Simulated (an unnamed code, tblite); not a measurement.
# Cis-MnBr2(acac)2 (C10H14Br2MnO4): spin states and exact exchange

Aim: set other spin states of cis-MnBr2(acac)2 (C10H14Br2MnO4) against its quartet, on many levels of theory.

The runs use the unnamed code, Gaussian basis; as each input shows.

The runs, in order: doublet, relaxed (GFN1-xTB, GFN2-xTB, PBE0-D4/def2-TZVP, PBE-D4/def2-TZVP, r2SCAN-D4/def2-TZVP, HSE06-D4/def2-TZVP, ωB97M-V/def2-TZVP, ωB97X-V/def2-TZVP, HF/STO-3G, MP2/def2-SVP, RPA/def2-SVP); the quartet's energies come from earlier runs.

### 1 The structure

The quartet was relaxed beforehand with PBE-D4/def2-SVP.

31 atoms, charge 0, spin multiplicity 4.

Atoms are counted from 1 here; the program's logs count them from 0.

Bond lengths: Mn1–Br2 2.369 Å, Mn1–Br3 2.369 Å, Mn1–O4 1.963 Å, Mn1–O10 1.915 Å, Mn1–O18 1.916 Å, Mn1–O24 1.963 Å, O4–C5 1.280 Å, C5–C6 1.508 Å, C5–C7 1.411 Å, C6–H11 1.105 Å, C6–H12 1.108 Å, C6–H13 1.111 Å, C7–C8 1.408 Å, C7–H14 1.097 Å, C8–C9 1.507 Å, C8–O10 1.285 Å, C9–H15 1.105 Å, C9–H16 1.108 Å and more. Angles: Br2–Mn1–Br3 95.8°, Br2–Mn1–O4 89.5°, Br2–Mn1–O10 90.6°, Br2–Mn1–O18 91.7°, Br2–Mn1–O24 174.1°, Br3–Mn1–O4 174.1°, Br3–Mn1–O10 91.7°, Br3–Mn1–O18 90.5°, Br3–Mn1–O24 89.5°, O4–Mn1–O10 91.0°, O4–Mn1–O18 86.6°, O4–Mn1–O24 85.4°, O10–Mn1–O18 176.6°, O10–Mn1–O24 86.6°, O18–Mn1–O24 90.9°, Mn1–O4–C5 126.8°, O4–C5–C6 114.8°, O4–C5–C7 124.7° and more.

Formally the metal is d3. No spin-orbit coupling is included.

### 2 Relaxing the doublet

Input file in.yaml:

```yaml
crystal:
  periodic: [false, false, false]
  atoms:
    - {symbol: Mn, position_ang: [0.879637, 0.010734, 0.881836]}
    - {symbol: Br, position_ang: [0.757707, 0.141084, 3.244010]}
    - {symbol: Br, position_ang: [3.243619, -0.093286, 0.769093]}
    - {symbol: O, position_ang: [-1.082077, -0.005800, 0.799914]}
    - {symbol: C, position_ang: [-1.863044, 1.000087, 0.932491]}
    - {symbol: C, position_ang: [-3.328664, 0.656499, 1.019257]}
    - {symbol: C, position_ang: [-1.437135, 2.343662, 1.005147]}
    - {symbol: C, position_ang: [-0.089212, 2.730916, 0.883966]}
    - {symbol: C, position_ang: [0.300475, 4.186248, 0.896957]}
    - {symbol: O, position_ang: [0.900732, 1.921987, 0.758694]}
    - {symbol: H, position_ang: [-3.978032, 1.548239, 0.948367]}
    - {symbol: H, position_ang: [-3.590139, -0.068362, 0.222949]}
    - {symbol: H, position_ang: [-3.513419, 0.149638, 1.990144]}
    - {symbol: H, position_ang: [-2.197306, 3.127732, 1.111440]}
    - {symbol: H, position_ang: [-0.575651, 4.859314, 0.876216]}
    - {symbol: H, position_ang: [0.963073, 4.398793, 0.034389]}
    - {symbol: H, position_ang: [0.895137, 4.385606, 1.813042]}
    - {symbol: O, position_ang: [0.779439, -1.901985, 0.925513]}
    - {symbol: C, position_ang: [0.917095, -2.721049, -0.054351]}
    - {symbol: C, position_ang: [0.945977, -4.171436, 0.352695]}
    - {symbol: C, position_ang: [1.036445, -2.348509, -1.406642]}
    - {symbol: C, position_ang: [0.948851, -1.011030, -1.848626]}
    - {symbol: C, position_ang: [1.035992, -0.683840, -3.318023]}
    - {symbol: O, position_ang: [0.803440, 0.002515, -1.080042]}
    - {symbol: H, position_ang: [0.935979, -4.855101, -0.515375]}
    - {symbol: H, position_ang: [1.862561, -4.352606, 0.952380]}
    - {symbol: H, position_ang: [0.083972, -4.386442, 1.015226]}
    - {symbol: H, position_ang: [1.153741, -3.140159, -2.157267]}
    - {symbol: H, position_ang: [0.976344, -1.583929, -3.956937]}
    - {symbol: H, position_ang: [2.001844, -0.168781, -3.506501]}
    - {symbol: H, position_ang: [0.232599, 0.029271, -3.589951]}
basis:
  gaussian: {orbitals: def2-SVP}
magnetization: {spin_polarized: true, initial_magnetization: 1}
hamiltonian: {xc: pbe, dispersion: d4}
scf: {lower_state_search: "off"}
output: {orbitals: {seedname: orbitals}}
relax: {f_tol: 0.03, max_steps: 70}
```

Command:

```sh
$ dft run in.yaml --threads 2 --pin off --events-out ev --progress --plain --max-ram 22528MiB --backend cuda --devices 0, --max-vram 18GiB
```

The program printed:

```text
Functional definition: PBE
  name "PBE"
  cite "Perdew, Burke & Ernzerhof, Phys. Rev. Lett. 77, 3865 (1996) doi:10.1103/PhysRevLett.77.3865"
  parent pbe
  parameter kappa = 0.804
  parameter beta = 0.06672455060314922
  exchange = pbe_x(kappa = kappa, mu = beta*pi^2/3)
  correlation = pbe_c(beta = beta)
these checks for a lower state are left out or cut short: stability, starts, cluster_reference, orbital_swaps, neighbouring_geometries, increment
4081 factors; their error is unknown
mean field evaluation 1: about -190075.6622 eV, gradient 1.0e2 eV
mean field evaluation 2: about -189689.9698 eV, gradient 2.6e2 eV
mean field evaluation 4: about -190053.2285 eV, gradient 1.3e2 eV
mean field evaluation 8: about -190119.5234 eV, gradient 4.6e-1 eV
mean field evaluation 16: about -190120.0427 eV, gradient 4.7e-1 eV
mean field evaluation 32: about -190120.0729 eV, gradient 1.8e-2 eV
mean field -190120.07287188 eV, -6986.7838100277 hartree, gradient 2.8e-6 eV, S^2 1.750754; 0 other end points of the search recorded, 0 dependent functions left out
the calculation of the forces begins
reference -190120.07294914 eV, -6986.7838128671 hartree; 101, 100 occupied and 260, 261 virtual orbitals, 4081 factors
relax step   1: F+E_penalty+E_count = -190121.30718154 eV  Δ(F+E_penalty+E_count) = +0.000e0 eV  max|allowed force component| = 1.765e-1 eV/Å  Δτ_max = 0.0000 Å  (188 SCF iters, accepted)
these checks for a lower state are left out or cut short: stability, starts, cluster_reference, orbital_swaps, neighbouring_geometries, increment
4081 factors; their error is unknown
mean field -190120.07231274 eV, -6986.7837894797 hartree, gradient 2.5e-6 eV, S^2 1.749227; 0 other end points of the search recorded, 0 dependent functions left out
the calculation of the forces begins
reference -190120.07238993 eV, -6986.7837923163 hartree; 101, 100 occupied and 260, 261 virtual orbitals, 4081 factors
relax step   2: F+E_penalty+E_count = -190121.31121796 eV  Δ(F+E_penalty+E_count) = -4.036e-3 eV  max|allowed force component| = 8.415e-2 eV/Å  Δτ_max = 0.0429 Å  (45 SCF iters, accepted)
these checks for a lower state are left out or cut short: stability, starts, cluster_reference, orbital_swaps, neighbouring_geometries, increment
4081 factors; their error is unknown
mean field -190120.07327323 eV, -6986.7838247772 hartree, gradient 1.7e-6 eV, S^2 1.748991; 0 other end points of the search recorded, 0 dependent functions left out
the calculation of the forces begins
reference -190120.07335039 eV, -6986.7838276128 hartree; 101, 100 occupied and 260, 261 virtual orbitals, 4081 factors
relax step   3: F+E_penalty+E_count = -190121.31317843 eV  Δ(F+E_penalty+E_count) = -1.960e-3 eV  max|allowed force component| = 5.481e-2 eV/Å  Δτ_max = 0.0161 Å  (45 SCF iters, accepted)
these checks for a lower state are left out or cut short: stability, starts, cluster_reference, orbital_swaps, neighbouring_geometries, increment
4081 factors; their error is unknown
mean field evaluation 64: about -190120.0012 eV, gradient 1.9e-6 eV
mean field -190120.00123222 eV, -6986.7811773188 hartree, gradient 1.9e-6 eV, S^2 1.747891; 0 other end points of the search recorded, 0 dependent functions left out
the calculation of the forces begins
reference -190120.00130959 eV, -6986.7811801619 hartree; 101, 100 occupied and 260, 261 virtual orbitals, 4081 factors
relax step   4: F+E_penalty+E_count = -190121.23847115 eV  Δ(F+E_penalty+E_count) = +7.471e-2 eV  max|allowed force component| = 8.858e-1 eV/Å  Δτ_max = 0.0536 Å  (45 SCF iters, rejected (line search))
these checks for a lower state are left out or cut short: stability, starts, cluster_reference, orbital_swaps, neighbouring_geometries, increment
4081 factors; their error is unknown
mean field -190120.07370198 eV, -6986.7838405333 hartree, gradient 2.1e-6 eV, S^2 1.748780; 0 other end points of the search recorded, 0 dependent functions left out
the calculation of the forces begins
reference -190120.07377913 eV, -6986.7838433685 hartree; 101, 100 occupied and 260, 261 virtual orbitals, 4081 factors
relax step   5: F+E_penalty+E_count = -190121.31361270 eV  Δ(F+E_penalty+E_count) = -4.343e-4 eV  max|allowed force component| = 1.921e-2 eV/Å  Δτ_max = 0.0115 Å  (37 SCF iters, accepted)
Total energy: -190121.31368985 eV, -6986.8294092471 hartree
Atom 0 at     0.884935     0.010646     0.887118 Å, force    -0.019211    -0.001014    -0.018708 eV/Å
Atom 1 at     0.738419     0.143485     3.239141 Å, force    -0.002075    -0.000258     0.009117 eV/Å
Atom 2 at     3.238770    -0.095888     0.748996 Å, force     0.009117     0.000501    -0.002357 eV/Å
Atom 3 at    -1.062383    -0.007864     0.795685 Å, force     0.011961     0.000401     0.014724 eV/Å
Atom 4 at    -1.850322     0.992584     0.922598 Å, force    -0.004265     0.007619    -0.009218 eV/Å
Atom 5 at    -3.315701     0.643646     0.994570 Å, force     0.001070    -0.002438     0.004279 eV/Å
Atom 6 at    -1.427541     2.337280     1.001588 Å, force    -0.006521     0.000857     0.001917 eV/Å
Atom 7 at    -0.078551     2.727158     0.885261 Å, force     0.007218    -0.003708    -0.004640 eV/Å
Atom 8 at     0.308272     4.183235     0.898128 Å, force     0.002048     0.000692     0.000572 eV/Å
Atom 9 at     0.908799     1.915653     0.766481 Å, force    -0.006507     0.004671     0.006112 eV/Å
Atom 10 at    -3.967119     1.533177     0.920932 Å, force     0.000452     0.000008    -0.001185 eV/Å
Atom 11 at    -3.568364    -0.078183     0.193245 Å, force     0.001688     0.000512    -0.002374 eV/Å
Atom 12 at    -3.510011     0.132763     1.960990 Å, force    -0.001438    -0.000657    -0.002563 eV/Å
Atom 13 at    -2.190096     3.119872     1.103054 Å, force     0.000694    -0.001373    -0.000385 eV/Å
Atom 14 at    -0.568714     4.854867     0.877110 Å, force    -0.000394    -0.000043     0.000419 eV/Å
Atom 15 at     0.969527     4.397961     0.035288 Å, force    -0.001165     0.000329    -0.000330 eV/Å
Atom 16 at     0.902584     4.385536     1.813422 Å, force     0.000435    -0.000784    -0.000509 eV/Å
Atom 17 at     0.787028    -1.895344     0.933553 Å, force     0.006217    -0.003835    -0.006251 eV/Å
Atom 18 at     0.917905    -2.717091    -0.043721 Å, force    -0.005038     0.003451     0.006596 eV/Å
Atom 19 at     0.946919    -4.168218     0.360477 Å, force     0.000036    -0.000585     0.002161 eV/Å
Atom 20 at     1.032957    -2.342006    -1.397022 Å, force     0.002002    -0.001295    -0.006658 eV/Å
Atom 21 at     0.939356    -1.003489    -1.836078 Å, force    -0.008666    -0.007369    -0.003629 eV/Å
Atom 22 at     1.011137    -0.671217    -3.305339 Å, force     0.004853     0.002257     0.001364 eV/Å
Atom 23 at     0.798865     0.004757    -1.060460 Å, force     0.014480    -0.000192     0.011489 eV/Å
Atom 24 at     0.936506    -4.850421    -0.508502 Å, force     0.000452     0.000017    -0.000361 eV/Å
Atom 25 at     1.862686    -4.352592     0.959856 Å, force    -0.000348     0.000964     0.000435 eV/Å
Atom 26 at     0.084630    -4.385288     1.021704 Å, force    -0.000113    -0.000426    -0.001255 eV/Å
Atom 27 at     1.145504    -3.132421    -2.149898 Å, force    -0.000389     0.001487     0.000710 eV/Å
Atom 28 at     0.949015    -1.569188    -3.946294 Å, force    -0.001203    -0.000081     0.000477 eV/Å
Atom 29 at     1.972393    -0.152056    -3.503336 Å, force    -0.002787     0.000630    -0.001694 eV/Å
Atom 30 at     0.202574     0.038657    -3.568535 Å, force    -0.002600    -0.000338     0.001743 eV/Å
Dipole moment:    -0.838530    -0.009981    -0.840751 e Å
Checks for a lower state left out: stability, starts, cluster_reference, orbital_swaps, neighbouring_geometries, increment
```

Wall time 26 s (1 × H100 (card shared with other runs) with 2 threads of AMD EPYC 7R13, shared host).

Step by step: (the energy doesn't fall at every step)

| step | energy from step 1 (eV) | largest force component (eV/Å) |
| --- | --- | --- |
| 1 | 0.0000 | 0.1765 |
| 2 | -0.0040 | 0.0842 |
| 3 | -0.0060 | 0.0548 |
| 4 | 0.0687 | 0.8858 |
| 5 | -0.0064 | 0.0192 |

Distances of close pairs at the start and the end, largest changes first:

| bond | before (Å) | after (Å) | change (Å) |
| --- | --- | --- | --- |
| Mn1–O4 | 1.963 | 1.950 | -0.014 |
| Mn1–O24 | 1.963 | 1.949 | -0.014 |
| Mn1–Br3 | 2.369 | 2.360 | -0.009 |
| Mn1–Br2 | 2.369 | 2.360 | -0.009 |
| Mn1–O18 | 1.916 | 1.909 | -0.007 |
| Mn1–O10 | 1.915 | 1.909 | -0.006 |
| C7–C8 | 1.408 | 1.409 | +0.001 |
| C19–C21 | 1.408 | 1.409 | +0.001 |

### 3 Doublet, first pass, PBE-D4/def2-SVP

start.molden holds the orbitals of an earlier run on this state, given as this run's starting guess.

Input file in.yaml:

```yaml
crystal:
  periodic: [false, false, false]
  atoms:
    - {symbol: Mn, position_ang: [0.884935, 0.010646, 0.887118]}
    - {symbol: Br, position_ang: [0.738419, 0.143485, 3.239141]}
    - {symbol: Br, position_ang: [3.238770, -0.095888, 0.748996]}
    - {symbol: O, position_ang: [-1.062383, -0.007864, 0.795685]}
    - {symbol: C, position_ang: [-1.850322, 0.992584, 0.922598]}
    - {symbol: C, position_ang: [-3.315701, 0.643646, 0.994570]}
    - {symbol: C, position_ang: [-1.427541, 2.337280, 1.001588]}
    - {symbol: C, position_ang: [-0.078551, 2.727158, 0.885261]}
    - {symbol: C, position_ang: [0.308272, 4.183235, 0.898128]}
    - {symbol: O, position_ang: [0.908799, 1.915653, 0.766481]}
    - {symbol: H, position_ang: [-3.967119, 1.533177, 0.920932]}
    - {symbol: H, position_ang: [-3.568364, -0.078183, 0.193245]}
    - {symbol: H, position_ang: [-3.510011, 0.132763, 1.960990]}
    - {symbol: H, position_ang: [-2.190096, 3.119872, 1.103054]}
    - {symbol: H, position_ang: [-0.568714, 4.854867, 0.877110]}
    - {symbol: H, position_ang: [0.969527, 4.397961, 0.035288]}
    - {symbol: H, position_ang: [0.902584, 4.385536, 1.813422]}
    - {symbol: O, position_ang: [0.787028, -1.895344, 0.933553]}
    - {symbol: C, position_ang: [0.917905, -2.717091, -0.043721]}
    - {symbol: C, position_ang: [0.946919, -4.168218, 0.360477]}
    - {symbol: C, position_ang: [1.032957, -2.342006, -1.397022]}
    - {symbol: C, position_ang: [0.939356, -1.003489, -1.836078]}
    - {symbol: C, position_ang: [1.011137, -0.671217, -3.305339]}
    - {symbol: O, position_ang: [0.798865, 0.004757, -1.060460]}
    - {symbol: H, position_ang: [0.936506, -4.850421, -0.508502]}
    - {symbol: H, position_ang: [1.862686, -4.352592, 0.959856]}
    - {symbol: H, position_ang: [0.084630, -4.385288, 1.021704]}
    - {symbol: H, position_ang: [1.145504, -3.132421, -2.149898]}
    - {symbol: H, position_ang: [0.949015, -1.569188, -3.946294]}
    - {symbol: H, position_ang: [1.972393, -0.152056, -3.503336]}
    - {symbol: H, position_ang: [0.202574, 0.038657, -3.568535]}
basis:
  gaussian: {orbitals: def2-SVP, initial_orbitals: start.molden}
magnetization: {spin_polarized: true, initial_magnetization: 1}
hamiltonian: {xc: pbe, dispersion: d4}
output: {orbitals: {seedname: orbitals}}
```

The command is unchanged.

The program printed:

```text
Functional definition: PBE
  name "PBE"
  cite "Perdew, Burke & Ernzerhof, Phys. Rev. Lett. 77, 3865 (1996) doi:10.1103/PhysRevLett.77.3865"
  parent pbe
  parameter kappa = 0.804
  parameter beta = 0.06672455060314922
  exchange = pbe_x(kappa = kappa, mu = beta*pi^2/3)
  correlation = pbe_c(beta = beta)
4081 factors; their error is unknown
mean field evaluation 1: about -190120.3330 eV, gradient 3.2e-1 eV
mean field evaluation 2: about -190120.0737 eV, gradient 1.1e-4 eV
mean field evaluation 4: about -190120.0737 eV, gradient 2.6e-5 eV
mean field evaluation 8: about -190120.0737 eV, gradient 1.6e-5 eV
mean field evaluation 16: about -190109.4748 eV, gradient 3.8e1 eV
mean field evaluation 32: about -190118.1322 eV, gradient 1.9e1 eV
mean field evaluation 64: about -190120.0280 eV, gradient 2.3e0 eV
mean field evaluation 96: about -190119.5022 eV, gradient 4.1e0 eV
mean field evaluation 128: about -190120.0568 eV, gradient 7.5e-1 eV
mean field -190120.07370420 eV, -6986.7838406149 hartree, gradient 7.3e-6 eV, S^2 1.748780; 9 other end points of the search recorded, 0 dependent functions left out
reference -190120.07378135 eV, -6986.7838434499 hartree; 101, 100 occupied and 260, 261 virtual orbitals, 4081 factors
Total energy: -190121.31369209 eV, -6986.8294093292 hartree
```

Run time: 32 s. Hardware: 1 × H100 (card shared with other runs) with 2 threads of AMD EPYC 7R13, shared host; peak host memory 1.3 GiB.

HOMO -5.19 eV, LUMO -4.71 eV (over both spins); ⟨S²⟩ 1.749 (pure: 0.75). Doubts: spin contamination.

### 4 Doublet, GFN1-xTB

Tight binding, by tblite at 300 K electronic temperature and without a spin-polarisation term:

```python
tblite.interface.Calculator('GFN1-xTB', numbers, positions, charge=0, uhf=1).singlepoint()
```

Energy -1568.4086 eV.

### 5 Doublet, GFN2-xTB

Tight binding, by tblite at 300 K electronic temperature and without a spin-polarisation term:

```python
tblite.interface.Calculator('GFN2-xTB', numbers, positions, charge=0, uhf=1).singlepoint()
```

Energy -1523.7866 eV.

### 6 Doublet, PBE0-D4/def2-TZVP

in.yaml: that of step 3 with these lines changed.

```diff
@@ -35,5 +35,6 @@
 basis:
-  gaussian: {orbitals: def2-SVP, initial_orbitals: start.molden}
+  gaussian: {orbitals: def2-TZVP, fitting: {mean_field: def2-universal-jkfit}, initial_orbitals: start.molden}
 magnetization: {spin_polarized: true, initial_magnetization: 1}
-hamiltonian: {xc: pbe, dispersion: d4}
+hamiltonian: {xc: pbe0, dispersion: d4}
+scf: {omitted_lower_state_checks: [starts]}
 output: {orbitals: {seedname: orbitals}}
```

Same command.

The program printed:

```text
Functional definition: PBE0
  name "PBE0"
  cite "Adamo & Barone, J. Chem. Phys. 110, 6158 (1999) doi:10.1063/1.478522"
  cite "Perdew, Burke & Ernzerhof, Phys. Rev. Lett. 77, 3865 (1996) doi:10.1103/PhysRevLett.77.3865"
  parent pbe
  parameter a = 0.25
  parameter kappa = 0.804
  parameter beta = 0.06672455060314922
  exchange = (1 - a)*pbe_x(kappa = kappa, mu = beta*pi^2/3) + a*exact_x
  correlation = pbe_c(beta = beta)
these checks for a lower state are left out or cut short: starts
2106 factors; integrals over basis functions are off by at most 8.7e-1 eV
mean field evaluation 1: about -190155.6886 eV, gradient 2.1e2 eV
mean field evaluation 2: about -190165.9460 eV, gradient 1.1e1 eV
mean field evaluation 4: about -190166.5994 eV, gradient 1.8e-1 eV
mean field evaluation 8: about -190166.6025 eV, gradient 1.7e-2 eV
mean field evaluation 16: about -190166.6025 eV, gradient 1.9e-5 eV
mean field -190166.60250094 eV, -6988.4937423568 hartree, gradient 6.0e-6 eV, S^2 1.789670; 0 other end points of the search recorded, 0 dependent functions left out
reference -190166.60255575 eV, -6988.4937443710 hartree; 101, 100 occupied and 558, 559 virtual orbitals, 2106 factors
Total energy: -190167.68744511 eV, -6988.5336133195 hartree
Checks for a lower state left out: starts
```

It took 11 s on 1 × H100 (card shared with other runs) with 2 threads of AMD EPYC 7R13, shared host; peak host memory 1.3 GiB.

Report: HOMO -6.78 eV, LUMO -4.06 eV (over both spins); ⟨S²⟩ 1.790 (pure: 0.75). Doubts: spin contamination.

### 7 Doublet, PBE-D4/def2-TZVP

in.yaml: that of step 6 with these lines changed.

```diff
@@ -37,3 +37,3 @@
 magnetization: {spin_polarized: true, initial_magnetization: 1}
-hamiltonian: {xc: pbe0, dispersion: d4}
+hamiltonian: {xc: pbe, dispersion: d4}
 scf: {omitted_lower_state_checks: [starts]}
```

Launched as before.

The program printed:

```text
Functional definition: PBE
  name "PBE"
  cite "Perdew, Burke & Ernzerhof, Phys. Rev. Lett. 77, 3865 (1996) doi:10.1103/PhysRevLett.77.3865"
  parent pbe
  parameter kappa = 0.804
  parameter beta = 0.06672455060314922
  exchange = pbe_x(kappa = kappa, mu = beta*pi^2/3)
  correlation = pbe_c(beta = beta)
these checks for a lower state are left out or cut short: starts
2106 factors; integrals over basis functions are off by at most 8.7e-1 eV
mean field evaluation 1: about -190161.4744 eV, gradient 1.5e1 eV
mean field evaluation 2: about -190162.1319 eV, gradient 1.0e0 eV
mean field evaluation 4: about -190162.1611 eV, gradient 1.6e-1 eV
mean field evaluation 8: about -190162.1621 eV, gradient 2.1e-4 eV
mean field evaluation 16: about -190162.1621 eV, gradient 9.8e-6 eV
mean field -190162.16207570 eV, -6988.3305597389 hartree, gradient 4.1e-6 eV, S^2 1.749288; 0 other end points of the search recorded, 0 dependent functions left out
reference -190162.16215072 eV, -6988.3305624961 hartree; 101, 100 occupied and 558, 559 virtual orbitals, 2106 factors
Total energy: -190163.40206146 eV, -6988.3761283754 hartree
Checks for a lower state left out: starts
```

Run time: 14 s. Hardware: 1 × H100 (card shared with other runs) with 2 threads of AMD EPYC 7R13, shared host; peak host memory 1.3 GiB.

HOMO -5.32 eV, LUMO -4.84 eV (over both spins); ⟨S²⟩ 1.749 (pure: 0.75). Doubts: spin contamination.

### 8 Doublet, r2SCAN-D4/def2-TZVP

in.yaml: that of step 7 with these lines changed.

```diff
@@ -37,3 +37,3 @@
 magnetization: {spin_polarized: true, initial_magnetization: 1}
-hamiltonian: {xc: pbe, dispersion: d4}
+hamiltonian: {xc: r2scan, dispersion: d4}
 scf: {omitted_lower_state_checks: [starts]}
```

The command is unchanged.

The program printed:

```text
Functional definition: r2SCAN
  name "r2SCAN"
  cite "Furness, Kaplan, Ning, Perdew & Sun, J. Phys. Chem. Lett. 11, 8208 (2020) doi:10.1021/acs.jpclett.0c02405"
  cite "Furness, Kaplan, Ning, Perdew & Sun, J. Phys. Chem. Lett. 11, 9248 (2020) doi:10.1021/acs.jpclett.0c03077"
  parent r2scan
  parameter k0 = 0.174
  parameter k1 = 0.065
  parameter a1 = 4.9479
  exchange = r2scan_x(k0 = k0, k1 = k1, a1 = a1)
  correlation = r2scan_c
these checks for a lower state are left out or cut short: starts
2106 factors; integrals over basis functions are off by at most 8.7e-1 eV
mean field evaluation 1: about -190200.1500 eV, gradient 9.2e0 eV
mean field evaluation 2: about -190200.3957 eV, gradient 4.3e-1 eV
mean field evaluation 4: about -190200.4173 eV, gradient 4.4e-2 eV
mean field evaluation 8: about -190200.4174 eV, gradient 6.1e-5 eV
mean field evaluation 16: about -190200.4174 eV, gradient 5.9e-6 eV
mean field -190200.41742762 eV, -6989.7364179916 hartree, gradient 4.9e-6 eV, S^2 1.771996; 0 other end points of the search recorded, 0 dependent functions left out
reference -190200.41745311 eV, -6989.7364189283 hartree; 101, 100 occupied and 558, 559 virtual orbitals, 2106 factors
Total energy: -190200.77908355 eV, -6989.7497086020 hartree
Checks for a lower state left out: starts
```

Run time: 17 s. Hardware: 1 × H100 (card shared with other runs) with 2 threads of AMD EPYC 7R13, shared host; peak host memory 1.5 GiB.

Report: HOMO -5.84 eV, LUMO -4.86 eV (over both spins); ⟨S²⟩ 1.772 (pure: 0.75). Doubts: spin contamination.

(Part 1 of 2 ends here.)
